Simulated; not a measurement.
# TiSi: a test of stability by relaxation, part 2 of 3

Aim: for TiSi, disturb the structure and relax it again and break the symmetry and see whether a relaxation comes back.

DFT PBEsol, scalar-relativistic, plane waves, PAW.

### 5 Relaxing from there

input.yaml

```yaml
crystal:
  lattice:
    - [3.605339452, 0.0, -3.792704481]
    - [3.605339452, 0.0, 3.792704481]
    - [-3.605339452, -4.1325752562, 0.0]
  atoms:
    - { symbol: Ti, position: [0.2487362613, 0.2477104184, 0.5017086333] }
    - { symbol: Ti, position: [0.2426143355, 0.2429092966, -0.0073996924] }
    - { symbol: Ti, position: [0.754380998, 0.7528637272, 0.5062358504] }
    - { symbol: Ti, position: [0.7457561484, 0.7530652621, 0.0054985974] }
    - { symbol: Si, position: [0.2547683141, 0.748259169, 0.4948934593] }
    - { symbol: Si, position: [0.2542552602, 0.7557873491, 0.0027498012] }
    - { symbol: Si, position: [0.7430987159, 0.2444795649, 0.4919970779] }
    - { symbol: Si, position: [0.7563899667, 0.2549252126, 0.0043162729] }
basis:
  ecutwfc: 420
kpoints:
  mp_grid: { grid: [8, 8, 8] }
hamiltonian:
  xc: pbesol
scf:
  occupations: { method: gaussian, width: 0.15 }
output:
  forces: true
  stress: true
  eigenvalues: true
relax:
  adjacent_minimum: "off"
  f_tol: 0.01
  max_steps: 80
  cell: { stress_tol: 0.1 }
```

Command:

```bash
$ dft run input.yaml --threads 2 --pin off --max-ram 5120MiB --backend cpu --events-out ev --progress --plain --runs-dir out
```

What it wrote:

```text
Warning: RAYON_NUM_THREADS=2 ignored (pool sized by the plan → 2); use --threads N
Engine: dft, x86_64-unknown-linux-gnu
Pseudopotentials: kind: paw
Pseudopotential: Ti, paw, valence charge 12, recommended cutoff 420 eV (normal), Ti.paw
Pseudopotential: Si, paw, valence charge 4, recommended cutoff 420 eV (normal), Si.paw
Functional definition: PBEsol
  exchange = pbesol_x
  correlation = pbesol_c
Crystal: 8 atoms, lattice volume = 113.018 Å³
Basis set: ecut = 420 eV, 2217 PW (Γ), exchange–correlation on 72×72×80 points (8 copies of the dense FFT grid, shifted against one another)
Bands: 40, of which v1, the nominal top of the filled ones, is band 32 counted from 1 (31 counted from 0)
Symmetry: 1 space group operations
Space group: P1 (ITA 1), of the structure as read, at distance tolerance 4.8e-5 Å
k-points: 260 of 512 (time reversal used)
Non-local potential: Ti, projectors of the file, l = 0: 3, l = 1: 2, l = 2: 3, l = 3: 1
Non-local potential: Si, projectors of the file, l = 0: 2, l = 1: 2, l = 2: 2
PAW form: soft (Blöchl's): semilocal exchange-correlation on the pseudo side does not see the compensation charge
PAW frozen core: Ti, regenerated for the run's functional, and the local potential with it (the file was generated under x = pbe(κ = 0.804, μ = 0.2195149727645171), c = pbe(β = 0.06672455060314922))
PAW frozen core: Si, regenerated for the run's functional, and the local potential with it (the file was generated under x = pbe(κ = 0.804, μ = 0.2195149727645171), c = pbe(β = 0.06672455060314922))
PAW one-centre angular grid: Ti, 590 points (default); XC on 64 Gauss nodes
PAW one-centre angular grid: Si, 110 points (default); XC on 64 Gauss nodes
Initial density: superposition of atomic densities (neutral atoms: chi_scale 0, normalization atom), corrected by the library's trained network
Initial wavefunctions: pseudopotential atomic-orbital guess
Functional: x = pbesol(κ = 0.804, μ = 0.12345679012345678), c = pbesol(β = 0.046)
SCF iter   1: F=—  HF=-12386.520779 eV  |F-HF|=—  |Δ(HF+E_count)|=         —  Δρ=6.40e-3  dr2=3.13e-2  ethr=1.77e-3  ⟨swp⟩=5.7  Hψ=42738  notcnv=0
preconditioner: auto → Kerker (q_TF=auto, 2.482 Å⁻¹)  [metal: Δε(μ)=0.003 eV  Ē_g=5.339 eV  σ=0.150 eV  W_gap=0.01  n_scr=26 (ndim 8)  ℏωp=19.8 eV  f_vac=0.000  D(μ)=4.53/eV (n_scr^D=34)]
SCF iter   2: F=—  HF=-12386.511758 eV  |F-HF|=—  |Δ(HF+E_count)|=   9.02e-3  Δρ=2.76e-3  dr2=6.24e-3  ethr=4.89e-5  ⟨swp⟩=2.9  Hψ=20786  notcnv=0  defer=53
SCF iter   3: F=—  HF=-12386.510176 eV  |F-HF|=—  |Δ(HF+E_count)|=   1.58e-3  Δρ=8.13e-4  dr2=7.91e-4  ethr=9.75e-6  ⟨swp⟩=2.8  Hψ=17668  notcnv=0  defer=53
SCF iter   4: F=—  HF=-12386.509982 eV  |F-HF|=—  |Δ(HF+E_count)|=   1.94e-4  Δρ=7.01e-5  dr2=4.87e-6  ethr=1.24e-6  ⟨swp⟩=2.0  Hψ=13595  notcnv=0  defer=53
SCF iter   5: F=—  HF=-12386.509982 eV  |F-HF|=—  |Δ(HF+E_count)|=   4.27e-7  Δρ=1.73e-5  dr2=2.03e-7  ethr=7.61e-9  ⟨swp⟩=2.0  Hψ=14311  notcnv=0  defer=54
SCF iter   6: F=-12386.509982 eV  HF=-12386.509982 eV  |F-HF|=3.66e-9  |Δ(HF+E_count)|=   2.76e-8  Δρ=3.01e-6  dr2=9.15e-9  ethr=1.56e-10  ⟨swp⟩=8.2  Hψ=38768  notcnv=0
SCF 1 converged in 6 iterations: F = -12386.509982 eV  dr2 = 9.15e-9
relax step   1: F+E_penalty+E_count = -12386.50998174 eV  Δ(F+E_penalty+E_count) = +0.000e0 eV  max|allowed force component| = 4.933e-1 eV/Å  Δτ_max = 0.0000 Å  P = +0.223 GPa  Ω = 113.018 Å³  (6 SCF iters, dr2 threshold 1.00e-7 eV, accepted)
Crystal: 8 atoms, lattice volume = 112.860 Å³
Initial density: handed on by an earlier stage of this run
Initial wavefunctions: those handed on with the density
iter 1 solved again at ethr=7.73e-5 eV; its pass at ethr=3.10e-3 eV (dr2=4.95e-2 eV) is discarded
SCF iter   1: F=—  HF=-12386.564785 eV  |F-HF|=—  |Δ(HF+E_count)|=         —  Δρ=5.87e-3  dr2=5.03e-2  ethr=7.73e-5  ⟨swp⟩=1.2  Hψ=45337  notcnv=0
preconditioner: auto → Kerker (q_TF=auto, 2.482 Å⁻¹)  [metal: Δε(μ)=0.007 eV  Ē_g=5.321 eV  σ=0.150 eV  W_gap=0.03  n_scr=26 (ndim 8)  ℏωp=19.8 eV  f_vac=0.000  D(μ)=4.51/eV (n_scr^D=34)]
SCF iter   2: F=—  HF=-12386.556474 eV  |F-HF|=—  |Δ(HF+E_count)|=   8.31e-3  Δρ=3.31e-3  dr2=2.01e-2  ethr=7.73e-5  ⟨swp⟩=1.0  Hψ=10400  notcnv=0
SCF iter   3: F=—  HF=-12386.551220 eV  |F-HF|=—  |Δ(HF+E_count)|=   5.25e-3  Δρ=3.36e-4  dr2=6.70e-5  ethr=3.14e-5  ⟨swp⟩=2.0  Hψ=14300  notcnv=0
SCF iter   4: F=—  HF=-12386.551240 eV  |F-HF|=—  |Δ(HF+E_count)|=   2.03e-5  Δρ=1.26e-4  dr2=1.29e-5  ethr=1.05e-7  ⟨swp⟩=2.4  Hψ=15783  notcnv=0
iter 5 did not close the SCF: its close was put off for the readings that it lacked (scf_convergence_deferred on its scf_iter line)
SCF iter   5: F=-12386.551238 eV  HF=-12386.551239 eV  |F-HF|=1.81e-7  |Δ(HF+E_count)|=   1.54e-6  Δρ=1.68e-5  dr2=3.32e-7  ethr=2.02e-8  ⟨swp⟩=2.4  Hψ=13372  notcnv=0
SCF iter   6: F=-12386.551238 eV  HF=-12386.551239 eV  |F-HF|=2.46e-8  |Δ(HF+E_count)|=   7.53e-8  Δρ=5.25e-6  dr2=3.10e-8  ethr=5.19e-10  ⟨swp⟩=3.8  Hψ=42521  notcnv=0
SCF 2 converged in 6 iterations: F = -12386.551238 eV  dr2 = 3.10e-8
relax step   2: F+E_penalty+E_count = -12386.55123849 eV  Δ(F+E_penalty+E_count) = -4.126e-2 eV  max|allowed force component| = 1.732e-1 eV/Å  Δτ_max = 0.0518 Å  P = +0.275 GPa  Ω = 112.860 Å³  energy of the carried Pulay correction = +2.748e-5 eV  (6 SCF iters, dr2 threshold 8.00e-7 eV, accepted)
Crystal: 8 atoms, lattice volume = 113.044 Å³
Basis set: ecut = 420 eV, 2221 PW (Γ), exchange–correlation on 72×72×80 points (8 copies of the dense FFT grid, shifted against one another)
iter 1 solved again at ethr=7.92e-6 eV; its pass at ethr=3.10e-3 eV (dr2=5.07e-3 eV) is discarded
SCF iter   1: F=—  HF=-12386.560482 eV  |F-HF|=—  |Δ(HF+E_count)|=         —  Δρ=1.80e-3  dr2=5.18e-3  ethr=7.92e-6  ⟨swp⟩=2.1  Hψ=44610  notcnv=0
preconditioner: auto → Kerker (q_TF=auto, 2.481 Å⁻¹)  [metal: Δε(μ)=0.011 eV  Ē_g=5.314 eV  σ=0.150 eV  W_gap=0.04  n_scr=26 (ndim 8)  ℏωp=19.8 eV  f_vac=0.000  D(μ)=4.52/eV (n_scr^D=34)]
SCF iter   2: F=—  HF=-12386.559643 eV  |F-HF|=—  |Δ(HF+E_count)|=   8.39e-4  Δρ=1.04e-3  dr2=2.08e-3  ethr=7.92e-6  ⟨swp⟩=1.0  Hψ=10400  notcnv=0
SCF iter   3: F=—  HF=-12386.559095 eV  |F-HF|=—  |Δ(HF+E_count)|=   5.48e-4  Δρ=1.09e-4  dr2=6.95e-6  ethr=3.26e-6  ⟨swp⟩=2.0  Hψ=14433  notcnv=0
SCF iter   4: F=—  HF=-12386.559098 eV  |F-HF|=—  |Δ(HF+E_count)|=   2.74e-6  Δρ=4.23e-5  dr2=1.23e-6  ethr=1.09e-8  ⟨swp⟩=2.6  Hψ=16717  notcnv=0
iter 5 did not close the SCF: its close was put off for the readings that it lacked (scf_convergence_deferred on its scf_iter line)
SCF iter   5: F=-12386.559098 eV  HF=-12386.559098 eV  |F-HF|=7.72e-8  |Δ(HF+E_count)|=   9.12e-8  Δρ=8.85e-6  dr2=9.13e-8  ethr=1.93e-9  ⟨swp⟩=2.3  Hψ=14154  notcnv=0
SCF iter   6: F=-12386.559098 eV  HF=-12386.559098 eV  |F-HF|=2.68e-9  |Δ(HF+E_count)|=   2.17e-8  Δρ=2.26e-6  dr2=4.53e-9  ethr=1.43e-10  ⟨swp⟩=3.0  Hψ=37230  notcnv=0
SCF 3 converged in 6 iterations: F = -12386.559098 eV  dr2 = 4.53e-9
relax step   3: F+E_penalty+E_count = -12386.55909780 eV  Δ(F+E_penalty+E_count) = -7.859e-3 eV  max|allowed force component| = 2.260e-3 eV/Å  Δτ_max = 0.0215 Å  P = +0.016 GPa  Ω = 113.044 Å³  energy of the carried Pulay correction = -4.648e-6 eV  (6 SCF iters, dr2 threshold 8.00e-7 eV, accepted)
Initial wavefunctions: pseudopotential atomic-orbital guess (no wavefunctions were taken with the density)
iter 1 solved again at ethr=1.31e-7 eV; its pass at ethr=3.10e-3 eV (dr2=8.42e-5 eV) is discarded
SCF iter   1: F=—  HF=-12386.559099 eV  |F-HF|=—  |Δ(HF+E_count)|=         —  Δρ=2.62e-5  dr2=2.12e-8  ethr=1.31e-7  ⟨swp⟩=3.3  Hψ=67700  notcnv=0
eigensolver tolerance schedule: the retry pair's looser diagonalisation over-reported the residual by 3963.31 of it (diagonalisation noise at 0.20 of the residual, at the tolerance the schedule requests for it); recorded, not acted on — ethr = c·dr2/N_el stays at c = 1.0e-1
preconditioner: auto → Kerker (q_TF=auto, 2.481 Å⁻¹)  [metal: Δε(μ)=0.012 eV  Ē_g=5.313 eV  σ=0.150 eV  W_gap=0.04  n_scr=26 (ndim 8)  ℏωp=19.8 eV  f_vac=0.000  D(μ)=4.52/eV (n_scr^D=34)]
SCF iter   2: F=—  HF=-12386.559101 eV  |F-HF|=—  |Δ(HF+E_count)|=   2.04e-6  Δρ=1.33e-5  dr2=5.25e-9  ethr=3.32e-11  ⟨swp⟩=2.6  Hψ=18981  notcnv=0
iter 3 did not close the SCF: its close was put off for the readings that it lacked (scf_convergence_deferred on its scf_iter line)
SCF iter   3: F=-12386.559101 eV  HF=-12386.559101 eV  |F-HF|=4.29e-10  |Δ(HF+E_count)|=   3.23e-8  Δρ=1.19e-6  dr2=3.09e-10  ethr=8.21e-12  ⟨swp⟩=1.0  Hψ=10397  notcnv=0
iter 4 did not close the SCF: its close was put off for the readings that it lacked (scf_convergence_deferred on its scf_iter line)
SCF iter   4: F=-12386.559101 eV  HF=-12386.559101 eV  |F-HF|=2.18e-11  |Δ(HF+E_count)|=  2.75e-10  Δρ=2.39e-7  dr2=3.24e-11  ethr=1.00e-12  ⟨swp⟩=2.2  Hψ=12489  notcnv=0
iter 5 did not close the SCF: its close was put off for the readings that it lacked (scf_convergence_deferred on its scf_iter line)
SCF iter   5: F=-12386.559101 eV  HF=-12386.559101 eV  |F-HF|=1.82e-12  |Δ(HF+E_count)|=  1.46e-11  Δρ=3.02e-8  dr2=7.14e-13  ethr=1.00e-12  ⟨swp⟩=1.0  Hψ=10397  notcnv=0
iter 6 did not close the SCF: its close was put off for the readings that it lacked (scf_convergence_deferred on its scf_iter line)
SCF iter   6: F=-12386.559101 eV  HF=-12386.559101 eV  |F-HF|=3.64e-12  |Δ(HF+E_count)|=    0.00e0  Δρ=1.29e-8  dr2=1.57e-13  ethr=1.00e-12  ⟨swp⟩=1.0  Hψ=10397  notcnv=0
SCF iter   7: F=-12386.559101 eV  HF=-12386.559101 eV  |F-HF|=1.82e-12  |Δ(HF+E_count)|=  3.64e-12  Δρ=3.69e-9  dr2=1.23e-14  ethr=1.00e-12  ⟨swp⟩=1.2  Hψ=22148  notcnv=0
SCF 4 converged in 7 iterations: F = -12386.559101 eV  dr2 = 1.23e-14
relax step   4: F+E_penalty+E_count = -12386.55910075 eV  Δ(F+E_penalty+E_count) = -2.957e-6 eV  max|allowed force component| = 2.251e-3 eV/Å  Δτ_max = 0.0000 Å  P = +0.016 GPa  Ω = 113.044 Å³  stress off target by 6.03e-2 GPa  SCF on the basis re-selected at this cell (its energy is not comparable with the rows above)  (7 SCF iters)
basis re-selected at this cell: Δ(F+E_penalty+E_count) = -2.957e-6 eV, ΔP = +0.000 GPa vs the last step (what re-selecting the basis moved, of the pressure what is left beyond the Pulay correction that the steps carried, after the strain that the cell walked since its last selection, with what the two solves' SCF thresholds leave and, on support functions, any second-order correction that the steps lacked; it is no measure of the basis error at this ecutwfc). This SCF's stress stands 6.03e-2 GPa from its target on what of the cell is left free (relax.cell.stress_tol is 1.00e-1 GPa) and its largest allowed force component is 2.25e-3 eV/Å (relax.f_tol is 1.00e-2 eV/Å): within both
SCF converged after 7 iterations
Free energy (F): -12386.559101 eV
Harris-Foulkes:  -12386.559101 eV  (|F-HF|=1.82e-12)
Internal energy: -12386.508238 eV  (E = F + TS)
E sigma→0 (E₀):  -12386.533670 eV
Entropy (-TS):   -0.050862 eV (-6.358 meV/atom)
Fermi energy:    13.852895 eV
--- Per-component energies (eV) ---
  E_band       = -479.736697
  E_kinetic    = 1272.779582
  E_local      = -3775.224287  (includes V_loc(G=0)·N_el)
  E_nonlocal   = 141.318613
  E_hartree    = 1632.616656
  E_xc         = -616.580165
  E_vxc        = -688.003440  (∫ρ·V_xc dr)
  E_paw        = -6087.980821  (= ΣΔE_a)
  E_vpaw       = -695.840986  (= ΣTr[D̂ρ^β])
  E_aug_tail   = 0.000503  (compensation charges beyond the density's cutoff)
  E_ewald      = -4954.122099
  E_core_change = 0.683780  (= ΣΔE_core)
  E_smearing   = -0.050862  (= −TS)
  E_closure    = 0.000000  (closes the sum)
  Σ components = -12386.559101   (vs F -12386.559101, Δ=0.00e0)
--- Forces (eV/Å), atoms counted from 1 ---
  atom   1  Ti     0.00017142     0.00154397    -0.00108013
  atom   2  Ti    -0.00040593     0.00225077     0.00130062
  atom   3  Ti     0.00148363     0.00074436    -0.00123878
  atom   4  Ti    -0.00033273     0.00005269     0.00083872
  atom   5  Si    -0.00132831    -0.00195891    -0.00093766
  atom   6  Si     0.00007647    -0.00016757     0.00066288
  atom   7  Si    -0.00004981    -0.00208347    -0.00010424
  atom   8  Si     0.00038528    -0.00038182     0.00055858
  max |Σ_I F_I| component: 1.84e-8 eV/Å
--- Stress (GPa, compression-positive) ---
       -0.016564      -0.018503      -0.017971
       -0.018503       0.008236       0.001169
       -0.017971       0.001169       0.055419
  P = ⅓ Tr σ = 0.0157 GPa (0.157 kbar)
--- Band table (eV; the first three rows and the last of 260) ---
  k-point 0: bands = ["-42.5383", "-42.4503", "-42.4501", "-42.3718", "-19.1983", "-19.1980", "-19.1372", "-19.0689", "-19.0600", "-19.0166", "-19.0164", "-18.9081", "-18.6050", "-18.4981", "-18.4974", "-18.4928", "1.8710", "5.7820", "5.7847", "8.0383", "8.8537", "8.8539", "10.1096", "11.2210", "11.2234", "11.2771", "12.0237", "12.0732", "12.0770", "12.1715", "12.4950", "12.5972", "12.8726", "13.4170", "15.2137", "15.2143", "15.6248", "15.6756", "15.6781", "15.8400"]
  k-point 1: bands = ["-42.5320", "-42.4504", "-42.4502", "-42.3782", "-19.1722", "-19.1719", "-19.1150", "-19.0627", "-19.0432", "-19.0169", "-19.0167", "-18.9142", "-18.6229", "-18.5247", "-18.5241", "-18.5199", "2.0109", "5.6823", "5.6846", "7.4684", "9.1284", "9.1289", "10.2752", "10.8168", "10.8184", "11.3983", "11.9776", "12.2498", "12.5226", "12.5237", "12.6668", "12.7179", "13.0159", "13.4882", "15.2060", "15.2064", "15.5243", "15.6482", "15.6503", "15.7519"]
  k-point 2: bands = ["-42.5140", "-42.4506", "-42.4504", "-42.3963", "-19.0979", "-19.0977", "-19.0509", "-19.0452", "-19.0177", "-19.0175", "-18.9952", "-18.9314", "-18.6736", "-18.6003", "-18.5999", "-18.5958", "2.4248", "5.4806", "5.4821", "6.3133", "9.8343", "9.8354", "10.2908", "10.2917", "10.7077", "11.7136", "11.8778", "12.3863", "12.4680", "12.8422", "13.1727", "13.1742", "13.6954", "13.9192", "15.0487", "15.0509", "15.1801", "15.1805", "15.2473", "15.7787"]
  k-point 259: bands = ["-42.4535", "-42.4535", "-42.4524", "-42.4524", "-19.0256", "-19.0256", "-18.9836", "-18.9835", "-18.8909", "-18.8909", "-18.8333", "-18.8332", "-18.8270", "-18.8269", "-18.8185", "-18.8184", "4.6420", "4.6440", "4.8806", "4.8837", "9.2196", "9.2206", "11.4902", "11.4903", "11.4915", "11.4917", "11.6488", "11.6493", "11.9177", "11.9190", "14.4256", "14.4260", "14.6418", "14.6421", "14.6937", "14.6946", "15.2285", "15.2286", "15.2579", "15.2592"]
--- Relaxed structure (3 steps of the walk, 3 accepted, 1 SCFs on fresh bases) ---
  F+E_penalty+E_count = -12386.55910075 eV   max|allowed force component| = 2.251e-3 eV/Å   (the final SCF, on the basis selected at the relaxed cell)
  cell:  # Å, volume = 113.0442 Å³
    - [3.6072317829398415, 0.0005738919347017036, -3.791449057663338]
    - [3.607653726958743, 0.00024278834815146373, 3.791850157043873]
    - [-3.6079108097294426, -4.132696265879528, -2.016251590779473e-5]
  atoms:
    - { symbol: Ti, position: [0.2494249088017245, 0.25070683975993824, 0.5001274040441329] }
    - { symbol: Ti, position: [0.2502508241080593, 0.24986908394113255, 0.00012346910381478413] }
    - { symbol: Ti, position: [0.7506603959004778, 0.7494184721379782, 0.5001063964994756] }
    - { symbol: Ti, position: [0.7498701395649262, 0.7502147181001708, 7.824871255755779e-5] }
    - { symbol: Si, position: [0.25022146075673773, 0.7502629576471715, 0.49955217669782526] }
    - { symbol: Si, position: [0.2503567274667858, 0.7503368984848523, 0.0009530550570690624] }
    - { symbol: Si, position: [0.7496167780455124, 0.24961186523065043, 0.5001303507815857] }
    - { symbol: Si, position: [0.7495987654557763, 0.2495791645981058, -0.0010711008964606127] }
```

It took 6.8 min on 2 threads of Intel Xeon at 2.50GHz (Skylake/Cascade Lake), shared host; peak memory 1.1 GiB.

Relaxation path:

```
step  E - E(step 1) (eV/cell)  largest force component (eV/Å)  pressure (GPa)  volume (Å³)
   1                   0.0000                          0.4933            0.22       113.02
   2                  -0.0413                          0.1732            0.28       112.86
   3                  -0.0491                          0.0023            0.02       113.04
   4                  -0.0491                          0.0023            0.02       113.04
```

Step 1 is the start. Step 4 repeats the geometry before it on a plane-wave basis chosen anew for that cell, so its energy need not be comparable with the rows above.

|  | before | after | change |
| --- | --- | --- | --- |
| a (Å) | 5.233 | 5.233 | 0.0 % |
| b (Å) | 5.233 | 5.234 | 0.0 % |
| c (Å) | 5.484 | 5.486 | 0.0 % |
| α (°) | 116.93 | 116.96 | 0.0 % |
| β (°) | 116.93 | 116.96 | 0.0 % |
| γ (°) | 92.90 | 92.85 | -0.1 % |
| volume (Å³/atom) | 14.13 | 14.13 | 0.0 % |
| shortest distance (Å) | 2.566 | 2.615 | +1.9 % |
| space group (0.01 Å) | P1 | C2/m | changed |

### 6 Zero of energy

The reference gives a free energy of -3096.6408 eV, pressure -0.01 GPa, largest force 0.000 eV/Å and gap on the mesh none (metal). It was computed beforehand with the settings of the runs below.

### 7 Breaking the symmetry

All Si atoms moved 0.1 Å in one direction. Displacements in the unstrained cell, with the mean shift removed:

| atom | ux (Å) | uy (Å) | uz (Å) |
| --- | --- | --- | --- |
| Ti1 | -0.039 | 0.023 | -0.021 |
| Si2 | 0.039 | -0.023 | 0.021 |

### 8 The disturbed cell, one point

input.yaml

```yaml
crystal:
  lattice:
    - [1.802669726, -2.0662876281, 0.0]
    - [1.802669726, 2.0662876281, 0.0]
    - [0.0, 0.0, 3.792704481]
  atoms:
    - { symbol: Ti, position: [0.4835362891, 0.4947692703, -0.0054791449] }
    - { symbol: Si, position: [0.0164637109, 0.0052307297, 0.5054791449] }
basis:
  ecutwfc: 420
kpoints:
  mp_grid: { grid: [12, 12, 10] }
hamiltonian:
  xc: pbesol
scf:
  occupations: { method: gaussian, width: 0.15 }
output:
  forces: true
  stress: true
  eigenvalues: true
```

Command:

```bash
$ dft run input.yaml --threads 2 --pin off --max-ram 5120MiB --backend cpu --events-out ev --progress --plain --runs-dir out
```

What it wrote, shortened:

```text
Warning: RAYON_NUM_THREADS=2 ignored (pool sized by the plan → 2); use --threads N
[...]
[... 4 set-up lines as earlier in the session ...]
[...]
Crystal: 2 atoms, lattice volume = 28.254 Å³
[...]
  atom   1  Ti     0.49300584    -0.05966497     0.36253727
  atom   2  Si    -0.49300964     0.05966378    -0.36253839
[...]
--- Stress (GPa, compression-positive) ---
        0.675390       0.047006       0.546489
        0.047006       0.070347      -0.169827
        0.546489      -0.169827       0.762104
  P = ⅓ Tr σ = 0.5026 GPa (5.026 kbar)
--- Band table (eV; the first three rows and the last of 724) ---
  k-point 0: bands = ["-42.5317", "-19.0624", "-18.6004", "-18.4867", "1.8741", "11.2520", "12.0473", "12.5936", "15.6286", "16.2517", "16.9743", "19.3269"]
[...]
```

It took 22 s on 2 threads of Intel Xeon at 2.50GHz (Skylake/Cascade Lake), shared host; peak memory 0.61 GiB.

(Continued in part 3 of 3.)
